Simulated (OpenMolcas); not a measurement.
# Os⁶⁺ among point charges: CASSCF and CASPT2 levels and susceptibility, part 2 of 2

Aim: the splitting of the states of Os⁶⁺ in the field of 4 point charges, its lowest levels with spin-orbit coupling and its magnetic susceptibility.

OpenMolcas 26.06; ANO-RCC-VTZP, DKH2, active space 2 electrons in 5 orbitals (5d), orbitals: per spin and parity. Surroundings: 4 point charges of -1.25 e arranged as a tetrahedron (Td), 2.04 Å from the ion.

### 6 CASPT2: IPEA 0.25, imaginary shift 0.1 (closed shells correlated: 4f 5s 5p)

Input file a.inp:

```
>>> COPY JOB001 $Project.JobIph
&CASPT2
Multistate=10 1 2 3 4 5 6 7 8 9 10
NoMult
Frozen=23
IPEA=0.25
Imaginary=0.1
MaxIter=60
WThr=0.0 0.3 0.05
PrWF=0.5
NoMix
>>> COPY JOB002 $Project.JobIph
&CASPT2
Multistate=15 1 2 3 4 5 6 7 8 9 10 11 12 13 14 15
NoMult
Frozen=23
IPEA=0.25
Imaginary=0.1
MaxIter=60
WThr=0.0 0.3 0.05
PrWF=0.5
NoMix
```

Standard output:

```text
Orbital specifications:
      -----------------------

      Symmetry species                           1
                                                 a
      Frozen orbitals                           23
      Inactive orbitals                         11
      Active orbitals                            5
      Secondary orbitals                        65
      Deleted orbitals                           0
      Number of basis functions                104
Type of calculation                        SS-CASPT2
      Fock operator                              state-specific
      IPEA shift                                 0.25
      Real shift                                 0.00
      Imaginary shift                            0.10
      The input orbitals will be transformed to quasi-canonical
Reference energy:      -17237.5045226762
      E2 (Non-variational):      -1.0109043443
      Shift correction:          -0.0000813138
      E2 (Variational):          -1.0109856582
      Total energy:          -17238.5155083344
      Residual norm:              0.0000001179
      Reference weight:           0.93109
      Contributions to the CASPT2 correlation energy
      Active & Virtual Only:         -0.0038509130
      One Inactive Excited:          -0.1237887314
      Two Inactive Excited:          -0.8832646999
Reference energy:      -17237.4956159122
      E2 (Non-variational):      -1.0136582325
      Shift correction:          -0.0000841475
      E2 (Variational):          -1.0137423801
      Total energy:          -17238.5093582923
      Residual norm:              0.0000001732
      Reference weight:           0.93028
      Contributions to the CASPT2 correlation energy
      Active & Virtual Only:         -0.0042133258
      One Inactive Excited:          -0.1254481449
      Two Inactive Excited:          -0.8839967618
::    CASPT2 Root  1     Total energy: -17238.51550833
::    CASPT2 Root  2     Total energy: -17238.50935829
::    CASPT2 Root  3     Total energy: -17238.50933241
::    CASPT2 Root  4     Total energy: -17238.50803835
::    CASPT2 Root  5     Total energy: -17238.50087381
::    CASPT2 Root  6     Total energy: -17238.50055197
::    CASPT2 Root  7     Total energy: -17238.50110227
::    CASPT2 Root  8     Total energy: -17238.45236797
::    CASPT2 Root  9     Total energy: -17238.45236241
::    CASPT2 Root 10     Total energy: -17238.45236449
Orbital specifications:
      -----------------------

      Symmetry species                           1
                                                 a
      Frozen orbitals                           23
      Inactive orbitals                         11
      Active orbitals                            5
      Secondary orbitals                        65
      Deleted orbitals                           0
      Number of basis functions                104
Type of calculation                        SS-CASPT2
      Fock operator                              state-specific
      IPEA shift                                 0.25
      Real shift                                 0.00
      Imaginary shift                            0.10
      The input orbitals will be transformed to quasi-canonical
Reference energy:      -17237.4427155849
      E2 (Non-variational):      -1.0243000917
      Shift correction:          -0.0001468079
      E2 (Variational):          -1.0244468996
      Total energy:          -17238.4671624845
      Residual norm:              0.0000003543
      Reference weight:           0.92529
      Contributions to the CASPT2 correlation energy
      Active & Virtual Only:         -0.0142413609
      One Inactive Excited:          -0.1218750669
      Two Inactive Excited:          -0.8881836639
Reference energy:      -17237.4427155849
      E2 (Non-variational):      -1.0243678413
      Shift correction:          -0.0001468607
      E2 (Variational):          -1.0245147020
      Total energy:          -17238.4672302869
      Residual norm:              0.0000003522
      Reference weight:           0.92527
      Contributions to the CASPT2 correlation energy
      Active & Virtual Only:         -0.0142413316
      One Inactive Excited:          -0.1218767033
      Two Inactive Excited:          -0.8882498065
::    CASPT2 Root  1     Total energy: -17238.46716248
::    CASPT2 Root  2     Total energy: -17238.46723029
::    CASPT2 Root  3     Total energy: -17238.46255584
::    CASPT2 Root  4     Total energy: -17238.46254220
::    CASPT2 Root  5     Total energy: -17238.46205551
::    CASPT2 Root  6     Total energy: -17238.43649340
::    CASPT2 Root  7     Total energy: -17238.43446945
::    CASPT2 Root  8     Total energy: -17238.43397205
::    CASPT2 Root  9     Total energy: -17238.43360195
::    CASPT2 Root 10     Total energy: -17238.42966241
::    CASPT2 Root 11     Total energy: -17238.42966559
::    CASPT2 Root 12     Total energy: -17238.42875387
::    CASPT2 Root 13     Total energy: -17238.42883334
::    CASPT2 Root 14     Total energy: -17238.42862715
::    CASPT2 Root 15     Total energy: -17238.31891247
```

This run: 26 s of run time, 1 thread, shared host.

SS-CASPT2: lowest energy less the reference's lowest, -1.0110 hartree; reference weights 0.923 to 0.931.

States without spin-orbit coupling:

```
state  degeneracy  E (cm-1)  free-ion L (%)
  3A2           1         0         F (100)
  3T2           3      1448         F (100)
  3T1           3      3219         F (100)
   1E           2     10603          D (94)
  1T2           3     11659          D (98)
  3T1           3     13858         P (100)
  1A1           1     17342         G (100)
  1T1           3     17886         G (100)
   1E           2     18841          G (94)
  1T2           3     19044          G (98)
  1A1           1     43148         S (100)
```

With spin-orbit coupling:

```
E (cm-1)  Degeneracy  Label  2S+1
       0           3     T2     3
     680           2      E     3
   10380           1     A2     3
   10970           3     T1     3
   11020           3     T2     3
   16050           1     A1     3
   18110           3     T2     3
   18860           2      E     3
   19170           3     T1     3
   19760           1     A1     3
   19840           3     T2     3
   19850           2      E     3
   22830           3     T1     3
   31580           1     A1     1
   31720           2      E     1
   31870           3     T1     1
   32310           3     T2     1
   34220           2      E     1
   34250           3     T2     3
   58600           1     A1     1
```

Powder χT (cm³ K/mol): 0.09 at 2 K, 0.09 at 5 K, 0.09 at 10 K, 0.10 at 20 K, 0.11 at 50 K, 0.14 at 100 K, 0.17 at 150 K, 0.20 at 200 K, 0.22 at 250 K, 0.25 at 300 K.

### 7 The methods side by side

A. CASSCF
B. SS-CASPT2, IPEA 0.25, imaginary shift 0.1 (closed shells correlated: 4f 5s 5p)

```
method  ground state  first state of that spin (cm-1)  first gap with spin-orbit (cm-1)  χT at 300 K
     A           3A2                         3T2 1955                             751.7         0.22
     B           3A2                         3T2 1448                             683.1         0.25
```

### 8 Summary of results

This closing draws on all 2 parts.

| quantity | value |
| --- | --- |
| method | SS-CASPT2, IPEA 0.25, imaginary shift 0.1 (closed shells correlated: 4f 5s 5p) |
| spin-free ground state | 3A2, 1-fold in its orbital part |
| first state of the same spin within the active space | 3T2 at 1450 cm⁻¹ |
| lowest level | 3-fold T2 |
| next level | 683.1 cm⁻¹ |
| χT at 300 K | 0.25 cm³ K/mol |
| effective moment at 300 K | 1.40 μB |

Cost by method:

```
                                                 method  time of its own steps  time with the reference
                                              A. CASSCF                   11 s                     11 s
B. SS-CASPT2, IPEA 0.25, imaginary shift 0.1, +4f 5s 5p                   26 s                     37 s
```

Times are of one thread on a shared host.

In words: The spin-free ground state (3A2) comes to 100 % from free-ion F terms and keeps the highest spin of the shell. χT at 300 K is 0.25, against 1.00 cm³ K/mol for the spin alone, so spin-orbit coupling lowers it. CASPT2 does not keep the components of a term degenerate, and the means are used. The field of point charges can differ much from that of real complexes. This is an electrostatic model: the charges have no orbitals.

Timing: of two timed runs behind this, the shorter needed 11 s of wall time and the longer 26 s, on one thread (processor not recorded).
